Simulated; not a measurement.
# CdSb3O: one candidate of a structure search, part 2 of 3

Where does this trial cell of CdSb3O go when cell and atoms are let free?

DFT PBE, scalar-relativistic, plane waves, PAW.

### 3 Rough relaxation on the coarse mesh

Input file input.yaml:

```yaml
crystal:
  lattice:
    - [4.63929146, 0.0, 0.0]
    - [0.0, 4.63929146, 0.0]
    - [0.0, 0.0, 4.63929146]
  atoms:
    - { symbol: Cd, position: [0.0, 0.0, 0.0] }
    - { symbol: Sb, position: [0.5, 0.0, 0.0] }
    - { symbol: Sb, position: [0.0, 0.0, 0.5] }
    - { symbol: Sb, position: [0.0, 0.5, 0.0] }
    - { symbol: O, position: [0.5, 0.5, 0.5] }
basis:
  ecutwfc: 420
kpoints:
  mp_grid: { grid: [4, 4, 4] }
hamiltonian:
  xc: pbe
scf:
  occupations: { method: gaussian, width: 0.1 }
  lower_state_search: "off"
output:
  forces: true
  stress: true
  eigenvalues: true
relax:
  adjacent_minimum: "off"
  f_tol: 0.04
  max_steps: 70
  cell: { stress_tol: 0.4 }
```

Started as:

```bash
$ dft run input.yaml --threads 1 --pin off --max-ram 2560MiB --backend cpu --events-out ev --progress --plain --runs-dir out
```

Log:

```text
Warning: RAYON_NUM_THREADS=1 ignored (pool sized by the plan → 1); use --threads N
Engine: dft, x86_64-unknown-linux-gnu
Pseudopotentials: kind: paw
Pseudopotential: Cd, paw, valence charge 20, recommended cutoff 420 eV (normal), Cd.paw
Pseudopotential: Sb, paw, valence charge 15, recommended cutoff 420 eV (normal), Sb.paw
Pseudopotential: O, paw, valence charge 6, recommended cutoff 420 eV (normal), O.paw
Functional definition: PBE
  parameter kappa = 0.804
  parameter beta = 0.06672455060314922
  exchange = pbe_x(kappa = kappa, mu = beta*pi^2/3)
  correlation = pbe_c(beta = beta)
Crystal: 5 atoms, lattice volume = 99.852 Å³
Basis set: ecut = 420 eV, 1935 PW (Γ), exchange–correlation on 64×64×64 points (8 copies of the dense FFT grid, shifted against one another)
Bands: 43, of which v1, the nominal top of the filled ones, is band 36 counted from 1 (35 counted from 0)
Symmetry: 48 space group operations
Space group: Pm-3m (ITA 221), of the structure as read, at distance tolerance 4.6e-5 Å
k-points: 10 of 64
Non-local potential: Cd, projectors of the file, l = 0: 3, l = 1: 2, l = 2: 2, l = 3: 1
Non-local potential: Sb, projectors of the file, l = 0: 2, l = 1: 2, l = 2: 2, l = 3: 2
Non-local potential: O, projectors of the file, l = 0: 2, l = 1: 2, l = 2: 1
PAW form: soft (Blöchl's): semilocal exchange-correlation on the pseudo side does not see the compensation charge
PAW one-centre angular grid: Cd, 590 points (default); XC on 64 Gauss nodes
PAW one-centre angular grid: Sb, 590 points (default); XC on 64 Gauss nodes
PAW one-centre angular grid: O, 110 points (default); XC on 64 Gauss nodes
Initial density: superposition of atomic densities (neutral atoms: chi_scale 0, normalization atom), corrected by the library's trained network
Initial wavefunctions: pseudopotential atomic-orbital guess
Functional: x = pbe(κ = 0.804, μ = 0.2195149727645171), c = pbe(β = 0.06672455060314922)
SCF iter   1: F=—  HF=-28259.570422 eV  |F-HF|=—  |Δ(HF+E_count)|=         —  Δρ=9.77e-3  dr2=1.99e-1  ethr=1.77e-3  ⟨swp⟩=9.1  Hψ=1990  notcnv=0  defer=1
preconditioner: auto → Kerker (q_TF=auto, 2.578 Å⁻¹)  [metal: Δε(μ)=0.075 eV  Ē_g=11.513 eV  σ=0.100 eV  W_gap=0.40  n_scr=26 (ndim 8)  ℏωp=21.3 eV  f_vac=0.000  D(μ)=6.55/eV (n_scr^D=80)]
SCF iter   2: F=—  HF=-28259.548023 eV  |F-HF|=—  |Δ(HF+E_count)|=   2.24e-2  Δρ=4.62e-3  dr2=6.45e-2  ethr=2.81e-4  ⟨swp⟩=1.5  Hψ=523  notcnv=0  defer=7
SCF iter   3: F=—  HF=-28259.536217 eV  |F-HF|=—  |Δ(HF+E_count)|=   1.18e-2  Δρ=1.26e-3  dr2=4.22e-3  ethr=9.08e-5  ⟨swp⟩=2.0  Hψ=478  notcnv=0  defer=7
SCF iter   4: F=—  HF=-28259.535158 eV  |F-HF|=—  |Δ(HF+E_count)|=   1.06e-3  Δρ=5.96e-4  dr2=4.94e-4  ethr=5.95e-6  ⟨swp⟩=2.0  Hψ=521  notcnv=0  defer=7
SCF iter   5: F=—  HF=-28259.535078 eV  |F-HF|=—  |Δ(HF+E_count)|=   8.01e-5  Δρ=1.62e-4  dr2=5.17e-5  ethr=6.95e-7  ⟨swp⟩=2.0  Hψ=537  notcnv=0  defer=7
SCF iter   6: F=—  HF=-28259.535008 eV  |F-HF|=—  |Δ(HF+E_count)|=   7.04e-5  Δρ=7.96e-5  dr2=9.34e-6  ethr=7.28e-8  ⟨swp⟩=2.1  Hψ=529  notcnv=0  defer=7
SCF iter   7: F=—  HF=-28259.535008 eV  |F-HF|=—  |Δ(HF+E_count)|=   3.59e-7  Δρ=1.66e-5  dr2=4.91e-7  ethr=1.32e-8  ⟨swp⟩=1.1  Hψ=408  notcnv=0  defer=7
SCF iter   8: F=-28259.535008 eV  HF=-28259.535008 eV  |F-HF|=6.12e-8  |Δ(HF+E_count)|=   1.49e-8  Δρ=6.85e-6  dr2=7.15e-8  ethr=1.41e-10  ⟨swp⟩=10.6  Hψ=1935  notcnv=0
SCF 1 converged in 8 iterations: F = -28259.535008 eV  dr2 = 7.15e-8
relax step   1: F+E_penalty+E_count = -28259.53500756 eV  Δ(F+E_penalty+E_count) = +0.000e0 eV  max|allowed force component| = 2.782e-29 eV/Å  Δτ_max = 0.0000 Å  P = +56.224 GPa  Ω = 99.852 Å³  (8 SCF iters, dr2 threshold 1.00e-7 eV, accepted)
Crystal: 5 atoms, lattice volume = 115.178 Å³
Basis set: ecut = 420 eV, 2301 PW (Γ), exchange–correlation on 64×64×64 points (8 copies of the dense FFT grid, shifted against one another)
Initial density: handed on by an earlier stage of this run
Initial wavefunctions: those handed on with the density
iter 1 solved again at ethr=2.55e-3 eV; its pass at ethr=3.10e-3 eV (dr2=1.81e0 eV) is discarded
SCF iter   1: F=—  HF=-28263.502079 eV  |F-HF|=—  |Δ(HF+E_count)|=         —  Δρ=2.98e-2  dr2=1.80e0  ethr=2.55e-3  ⟨swp⟩=1.0  Hψ=2448  notcnv=0
preconditioner: auto → Kerker (q_TF=auto, 2.517 Å⁻¹)  [metal: Δε(μ)=0.074 eV  Ē_g=10.545 eV  σ=0.100 eV  W_gap=0.35  n_scr=26 (ndim 8)  ℏωp=19.9 eV  f_vac=0.000  D(μ)=4.88/eV (n_scr^D=32)]
SCF iter   2: F=—  HF=-28263.421768 eV  |F-HF|=—  |Δ(HF+E_count)|=   8.03e-2  Δρ=1.08e-2  dr2=2.81e-1  ethr=2.53e-3  ⟨swp⟩=1.0  Hψ=430  notcnv=0
SCF iter   3: F=—  HF=-28263.408038 eV  |F-HF|=—  |Δ(HF+E_count)|=   1.37e-2  Δρ=2.59e-3  dr2=8.87e-3  ethr=3.95e-4  ⟨swp⟩=1.0  Hψ=446  notcnv=0
SCF iter   4: F=—  HF=-28263.407447 eV  |F-HF|=—  |Δ(HF+E_count)|=   5.91e-4  Δρ=1.42e-3  dr2=5.73e-3  ethr=1.25e-5  ⟨swp⟩=2.0  Hψ=626  notcnv=0
SCF iter   5: F=—  HF=-28263.407088 eV  |F-HF|=—  |Δ(HF+E_count)|=   3.58e-4  Δρ=3.82e-4  dr2=3.99e-4  ethr=8.07e-6  ⟨swp⟩=1.0  Hψ=411  notcnv=0
SCF iter   6: F=—  HF=-28263.407196 eV  |F-HF|=—  |Δ(HF+E_count)|=   1.07e-4  Δρ=1.80e-4  dr2=4.44e-5  ethr=5.62e-7  ⟨swp⟩=2.0  Hψ=550  notcnv=0
SCF iter   7: F=—  HF=-28263.407196 eV  |F-HF|=—  |Δ(HF+E_count)|=   2.46e-7  Δρ=3.44e-5  dr2=1.84e-6  ethr=6.26e-8  ⟨swp⟩=1.6  Hψ=454  notcnv=0
SCF iter   8: F=—  HF=-28263.407197 eV  |F-HF|=—  |Δ(HF+E_count)|=   8.05e-7  Δρ=1.46e-5  dr2=5.20e-7  ethr=7.04e-10  ⟨swp⟩=9.1  Hψ=1814  notcnv=0
SCF iter   9: F=-28263.407197 eV  HF=-28263.407197 eV  |F-HF|=9.54e-9  |Δ(HF+E_count)|=   7.04e-8  Δρ=3.14e-6  dr2=1.74e-8  ethr=7.04e-10  ⟨swp⟩=4.1  Hψ=1325  notcnv=0
SCF 2 converged in 9 iterations: F = -28263.407197 eV  dr2 = 1.74e-8
relax step   2: F+E_penalty+E_count = -28263.40719681 eV  Δ(F+E_penalty+E_count) = -3.872e0 eV  max|allowed force component| = 8.099e-30 eV/Å  Δτ_max = 0.0000 Å  P = +27.997 GPa  Ω = 115.178 Å³  energy of the carried Pulay correction = -1.715e-2 eV  (9 SCF iters, dr2 threshold 5.00e-7 eV, accepted)
Crystal: 5 atoms, lattice volume = 131.998 Å³
Basis set: ecut = 420 eV, 2553 PW (Γ), exchange–correlation on 64×64×64 points (8 copies of the dense FFT grid, shifted against one another)
SCF iter   1: F=—  HF=-28265.465968 eV  |F-HF|=—  |Δ(HF+E_count)|=         —  Δρ=3.05e-2  dr2=2.23e0  ethr=3.10e-3  ⟨swp⟩=9.2  Hψ=1797  notcnv=0
preconditioner: auto → Resta (q_TF=auto, 2.460 Å⁻¹)  ε∞=4.6  [insulator: Δε(μ)=0.138 eV  Ē_g=9.789 eV  σ=0.100 eV  W_gap=0.67  n_scr=26 (ndim 8)  ℏωp=18.6 eV  f_vac=0.009  D(μ)=6.06/eV (n_scr^D=56)  ε∞_Penn≈4.6]
SCF iter   2: F=—  HF=-28265.377528 eV  |F-HF|=—  |Δ(HF+E_count)|=   8.84e-2  Δρ=6.30e-3  dr2=9.48e-2  ethr=3.10e-3  ⟨swp⟩=1.0  Hψ=510  notcnv=0
preconditioner: auto → Kerker (q_TF=auto, 2.460 Å⁻¹)  [metal: Δε(μ)=0.003 eV  Ē_g=9.748 eV  σ=0.100 eV  W_gap=0.02  n_scr=26 (ndim 8)  ℏωp=18.6 eV  f_vac=0.008  D(μ)=13.18/eV (n_scr^D=170)]
SCF iter   3: F=—  HF=-28265.376069 eV  |F-HF|=—  |Δ(HF+E_count)|=   1.46e-3  Δρ=2.77e-3  dr2=1.50e-2  ethr=1.33e-4  ⟨swp⟩=1.0  Hψ=410  notcnv=0  defer=1
SCF iter   4: F=—  HF=-28265.377495 eV  |F-HF|=—  |Δ(HF+E_count)|=   1.43e-3  Δρ=3.53e-3  dr2=3.11e-2  ethr=2.11e-5  ⟨swp⟩=1.6  Hψ=420  notcnv=0  defer=1
SCF iter   5: F=—  HF=-28265.376727 eV  |F-HF|=—  |Δ(HF+E_count)|=   7.68e-4  Δρ=1.32e-3  dr2=4.57e-3  ethr=2.11e-5  ⟨swp⟩=1.0  Hψ=410  notcnv=0  defer=1
SCF iter   6: F=—  HF=-28265.376595 eV  |F-HF|=—  |Δ(HF+E_count)|=   1.32e-4  Δρ=1.07e-4  dr2=2.20e-5  ethr=6.43e-6  ⟨swp⟩=1.0  Hψ=410  notcnv=0  defer=1
SCF iter   7: F=—  HF=-28265.377403 eV  |F-HF|=—  |Δ(HF+E_count)|=   8.08e-4  Δρ=6.37e-5  dr2=6.99e-6  ethr=3.10e-8  ⟨swp⟩=2.0  Hψ=558  notcnv=0  defer=1
SCF iter   8: F=—  HF=-28265.377403 eV  |F-HF|=—  |Δ(HF+E_count)|=   4.18e-7  Δρ=4.94e-5  dr2=6.77e-6  ethr=9.85e-9  ⟨swp⟩=2.1  Hψ=534  notcnv=0  defer=1
SCF iter   9: F=-28265.377403 eV  HF=-28265.377403 eV  |F-HF|=4.17e-7  |Δ(HF+E_count)|=   1.46e-7  Δρ=1.30e-5  dr2=4.82e-7  ethr=7.04e-10  ⟨swp⟩=8.6  Hψ=1769  notcnv=0
SCF 3 converged in 9 iterations: F = -28265.377403 eV  dr2 = 4.82e-7
relax step   3: F+E_penalty+E_count = -28265.37740273 eV  Δ(F+E_penalty+E_count) = -1.970e0 eV  max|allowed force component| = 4.055e-29 eV/Å  Δτ_max = 0.0000 Å  P = +11.544 GPa  Ω = 131.998 Å³  energy of the carried Pulay correction = -3.339e-2 eV  (9 SCF iters, dr2 threshold 5.00e-7 eV, accepted)
[... 12 lines left out ...]
relax step   4: F+E_penalty+E_count = -28265.99424948 eV  Δ(F+E_penalty+E_count) = -6.168e-1 eV  max|allowed force component| = 1.086e-29 eV/Å  Δτ_max = 0.0000 Å  P = +2.310 GPa  Ω = 147.017 Å³  energy of the carried Pulay correction = -4.606e-2 eV  (7 SCF iters, dr2 threshold 5.00e-7 eV, accepted)
[... 11 lines left out ...]
relax step   5: F+E_penalty+E_count = -28266.02192848 eV  Δ(F+E_penalty+E_count) = -2.768e-2 eV  max|allowed force component| = 6.190e-29 eV/Å  Δτ_max = 0.0000 Å  P = +0.019 GPa  Ω = 151.320 Å³  energy of the carried Pulay correction = -4.942e-2 eV  (6 SCF iters, dr2 threshold 5.00e-7 eV, accepted)
[... 13 lines left out ...]
relax step   6: F+E_penalty+E_count = -28266.42158768 eV  Δ(F+E_penalty+E_count) = -3.997e-1 eV  max|allowed force component| = 4.586e-29 eV/Å  Δτ_max = 0.0000 Å  P = +3.655 GPa  Ω = 151.320 Å³  stress off target by 3.66e0 GPa  SCF on the basis re-selected at this cell (its energy is not comparable with the rows above)  (8 SCF iters)
[... 13 lines left out ...]
relax step   7: F+E_penalty+E_count = -28266.52960814 eV  Δ(F+E_penalty+E_count) = -1.080e-1 eV  max|allowed force component| = 5.259e-30 eV/Å  Δτ_max = 0.0000 Å  P = +1.509 GPa  Ω = 158.497 Å³  energy of the carried Pulay correction = -5.676e-3 eV  (7 SCF iters, dr2 threshold 5.00e-7 eV, accepted)
[... 11 lines left out ...]
relax step   8: F+E_penalty+E_count = -28266.55233774 eV  Δ(F+E_penalty+E_count) = -2.273e-2 eV  max|allowed force component| = 1.072e-29 eV/Å  Δτ_max = 0.0000 Å  P = +0.200 GPa  Ω = 163.962 Å³  energy of the carried Pulay correction = -1.137e-2 eV  (6 SCF iters, dr2 threshold 5.00e-7 eV, accepted)
Basis set: ecut = 420 eV, 3191 PW (Γ), exchange–correlation on 80×80×80 points (8 copies of the dense FFT grid, shifted against one another)
iter 1 solved again at ethr=1.06e-6 eV; its pass at ethr=3.10e-3 eV (dr2=7.51e-4 eV) is discarded
SCF iter   1: F=—  HF=-28266.563377 eV  |F-HF|=—  |Δ(HF+E_count)|=         —  Δρ=4.46e-4  dr2=2.36e-4  ethr=1.06e-6  ⟨swp⟩=3.1  Hψ=2922  notcnv=0
preconditioner: auto → LDOS  [metal: Δε(μ)=0.014 eV  Ē_g=8.733 eV  σ=0.100 eV  W_gap=0.08  n_scr=32 (ndim 8)  ℏωp=16.7 eV  f_vac=0.043  D(μ)=12.28/eV (n_scr^D=146)  β→1.0]
SCF iter   2: F=—  HF=-28266.563597 eV  |F-HF|=—  |Δ(HF+E_count)|=   2.20e-4  Δρ=2.36e-4  dr2=1.17e-4  ethr=3.33e-7  ⟨swp⟩=2.0  Hψ=591  notcnv=0
SCF iter   3: F=—  HF=-28266.563588 eV  |F-HF|=—  |Δ(HF+E_count)|=   8.48e-6  Δρ=8.06e-5  dr2=1.68e-5  ethr=1.65e-7  ⟨swp⟩=1.0  Hψ=430  notcnv=0
SCF iter   4: F=—  HF=-28266.563578 eV  |F-HF|=—  |Δ(HF+E_count)|=   9.58e-6  Δρ=4.51e-5  dr2=4.42e-6  ethr=2.37e-8  ⟨swp⟩=1.0  Hψ=430  notcnv=0
SCF iter   5: F=—  HF=-28266.563573 eV  |F-HF|=—  |Δ(HF+E_count)|=   5.40e-6  Δρ=7.31e-6  dr2=1.48e-7  ethr=6.22e-9  ⟨swp⟩=1.9  Hψ=465  notcnv=0
SCF iter   6: F=-28266.563573 eV  HF=-28266.563573 eV  |F-HF|=3.27e-10  |Δ(HF+E_count)|=   4.52e-9  Δρ=7.96e-7  dr2=1.40e-9  ethr=4.51e-12  ⟨swp⟩=6.4  Hψ=1982  notcnv=0
SCF 9 converged in 6 iterations: F = -28266.563573 eV  dr2 = 1.40e-9
relax step   9: F+E_penalty+E_count = -28266.56357309 eV  Δ(F+E_penalty+E_count) = -1.124e-2 eV  max|allowed force component| = 1.335e-29 eV/Å  Δτ_max = 0.0000 Å  P = +0.195 GPa  Ω = 163.962 Å³  stress off target by 1.95e-1 GPa  SCF on the basis re-selected at this cell (its energy is not comparable with the rows above)  (6 SCF iters)
basis re-selected at this cell: Δ(F+E_penalty+E_count) = -1.124e-2 eV, ΔP = -0.005 GPa vs the last step (what re-selecting the basis moved, of the pressure what is left beyond the Pulay correction that the steps carried, after the strain that the cell walked since its last selection, with what the two solves' SCF thresholds leave and, on support functions, any second-order correction that the steps lacked; it is no measure of the basis error at this ecutwfc). The dense FFT grid was sized anew with the basis: this SCF ran on 40×40×40 points, the steps before it on 36×36×36, so part of this shift can come from that change (see relax.cell in the input reference). This SCF's stress stands 1.95e-1 GPa from its target on what of the cell is left free (relax.cell.stress_tol is 4.00e-1 GPa) and its largest allowed force component is 1.34e-29 eV/Å (relax.f_tol is 4.00e-2 eV/Å): within both
SCF converged after 6 iterations
Free energy (F): -28266.563573 eV
Harris-Foulkes:  -28266.563573 eV  (|F-HF|=3.27e-10)
Internal energy: -28266.502067 eV  (E = F + TS)
E sigma→0 (E₀):  -28266.532820 eV
Entropy (-TS):   -0.061506 eV (-12.301 meV/atom)
Fermi energy:    5.820008 eV
--- Per-component energies (eV) ---
  E_band       = -1256.961006
  E_kinetic    = 1286.692204
  E_local      = -10980.121374  (includes V_loc(G=0)·N_el)
  E_nonlocal   = 1163.845838
  E_hartree    = 4957.472937
  E_xc         = -659.558598
  E_vxc        = -595.699094  (∫ρ·V_xc dr)
  E_paw        = -17959.633707  (= ΣΔE_a)
  E_vpaw       = -2046.626927  (= ΣTr[D̂ρ^β])
  E_aug_tail   = 0.002242  (compensation charges beyond the density's cutoff)
  E_ewald      = -6075.201609
  E_smearing   = -0.061506  (= −TS)
  E_closure    = 0.000000  (closes the sum)
  Σ components = -28266.563573   (vs F -28266.563573, Δ=0.00e0)
--- Forces (eV/Å), atoms counted from 1 ---
  atom   1  Cd     0.00000000     0.00000000     0.00000000
  atom   2  Sb    -0.00000000    -0.00000000     0.00000000
  atom   3  Sb     0.00000000    -0.00000000    -0.00000000
  atom   4  Sb     0.00000000    -0.00000000     0.00000000
  atom   5  O      0.00000000     0.00000000     0.00000000
  max |Σ_I F_I| component: 6.87e-30 eV/Å
--- Stress (GPa, compression-positive) ---
        0.195141       0.000000       0.000000
        0.000000       0.195141       0.000000
        0.000000       0.000000       0.195141
  P = ⅓ Tr σ = 0.1951 GPa (1.951 kbar)
--- Band table (eV; the first three rows and the last of 10) ---
  k-point 0: bands = ["-97.3850", "-58.4455", "-58.4455", "-58.4455", "-23.4376", "-23.4324", "-23.4324", "-23.4260", "-23.4260", "-23.4260", "-23.4256", "-23.4256", "-23.4214", "-23.4160", "-23.4160", "-23.4160", "-23.3926", "-23.3926", "-23.3926", "-9.2674", "-4.8946", "-4.3951", "-4.3951", "-3.3282", "-3.3282", "-3.3282", "-1.0354", "-1.0354", "2.2987", "2.2987", "2.2987", "5.2608", "5.2608", "5.2608", "5.9721", "6.2282", "6.2282", "6.2282", "7.1947", "7.1947", "7.1947", "11.5835", "11.5835"]
  k-point 1: bands = ["-97.3850", "-58.4455", "-58.4455", "-58.4455", "-23.4355", "-23.4322", "-23.4310", "-23.4257", "-23.4257", "-23.4257", "-23.4257", "-23.4251", "-23.4228", "-23.4163", "-23.4127", "-23.4127", "-23.3961", "-23.3961", "-23.3926", "-9.2653", "-4.7401", "-4.3916", "-4.2269", "-3.3445", "-3.3445", "-3.3282", "-1.9796", "-1.0204", "2.4881", "2.4881", "2.9568", "4.9355", "5.1338", "5.1338", "5.9207", "6.0726", "6.0755", "6.0755", "6.9137", "6.9137", "7.8189", "11.7629", "11.8821"]
  k-point 2: bands = ["-97.3850", "-58.4456", "-58.4455", "-58.4455", "-23.4338", "-23.4320", "-23.4286", "-23.4261", "-23.4256", "-23.4256", "-23.4254", "-23.4246", "-23.4244", "-23.4166", "-23.4045", "-23.4045", "-23.4043", "-23.4043", "-23.3926", "-9.2632", "-4.6525", "-4.3882", "-3.4709", "-3.3606", "-3.3606", "-3.3281", "-3.2735", "-1.0050", "2.7248", "2.7248", "3.4475", "4.8538", "4.8538", "5.0622", "5.3446", "5.6601", "6.0808", "6.0808", "6.6536", "6.6536", "10.2923", "11.0391", "12.0199"]
  k-point 9: bands = ["-97.3850", "-58.4456", "-58.4456", "-58.4456", "-23.4305", "-23.4305", "-23.4305", "-23.4291", "-23.4259", "-23.4259", "-23.4259", "-23.4236", "-23.4236", "-23.4049", "-23.4049", "-23.4049", "-23.4001", "-23.4001", "-23.4001", "-9.2583", "-3.7755", "-3.7755", "-3.3974", "-3.3974", "-3.3974", "-3.1446", "-3.1446", "-3.1446", "-0.8597", "3.5022", "3.5022", "3.5022", "5.8616", "5.8616", "5.8616", "7.8730", "7.8730", "7.9836", "7.9836", "7.9836", "10.5037", "10.5037", "10.5037"]
--- Relaxed structure (7 steps of the walk, 7 accepted, 2 SCFs on fresh bases) ---
  F+E_penalty+E_count = -28266.56357309 eV   max|allowed force component| = 1.335e-29 eV/Å   (the final SCF, on the basis selected at the relaxed cell)
  cell:  # Å, volume = 163.9618 Å³
    - [5.473278833385277, 2.31512828731549e-33, -3.402476235084117e-33]
    - [1.2879656503089641e-33, 5.473278833385277, -1.1555579666323413e-33]
    - [1.925929944387236e-34, -1.1555579666323413e-33, 5.473278833385277]
  atoms:
    - { symbol: Cd, position: [3.499994645533663e-37, -1.2905385702017744e-37, -1.4864842170179653e-38] }
    - { symbol: Sb, position: [0.5, 5.675666972873808e-38, -1.4864842138699692e-38] }
    - { symbol: Sb, position: [2.5675636304472957e-38, 8.040528263516232e-38, 0.5] }
    - { symbol: Sb, position: [-8.24323067036901e-38, 0.5, -1.4864842130852454e-38] }
    - { symbol: O, position: [0.5, 0.5, 0.5] }
```

Wall time 19 s (1 thread of Intel Xeon 6975P-C (Granite Rapids), shared host); peak memory 0.47 GiB.

Step by step:

```csv
step,E - E(step 1) (eV/cell),largest force component (eV/Å),pressure (GPa),volume (Å³)
1,0.0000,0.0000,56.22,99.85
2,-3.8722,0.0000,28.00,115.18
3,-5.8424,0.0000,11.54,132.00
4,-6.4592,0.0000,2.31,147.02
5,-6.4869,0.0000,0.02,151.32
6,-6.8866,0.0000,3.66,151.32
7,-6.9946,0.0000,1.51,158.50
8,-7.0173,0.0000,0.20,163.96
9,-7.0286,0.0000,0.20,163.96
```

Step 1 is the start. Steps 6, 9 each repeat the geometry before them on a plane-wave basis chosen anew, so the energy can jump there without any move.

|  | before | after | change |
| --- | --- | --- | --- |
| a (Å) | 4.639 | 5.473 | +18.0 % |
| b (Å) | 4.639 | 5.473 | +18.0 % |
| c (Å) | 4.639 | 5.473 | +18.0 % |
| volume (Å³/atom) | 19.97 | 32.79 | +64.2 % |
| shortest distance (Å) | 2.320 | 2.737 | +18.0 % |
| space group (0.01 Å) | Pm-3m | Pm-3m | same |

The run keeps the 48 symmetry operations of the start, so it could not have lowered the symmetry.

(Continued in part 3 of 3.)
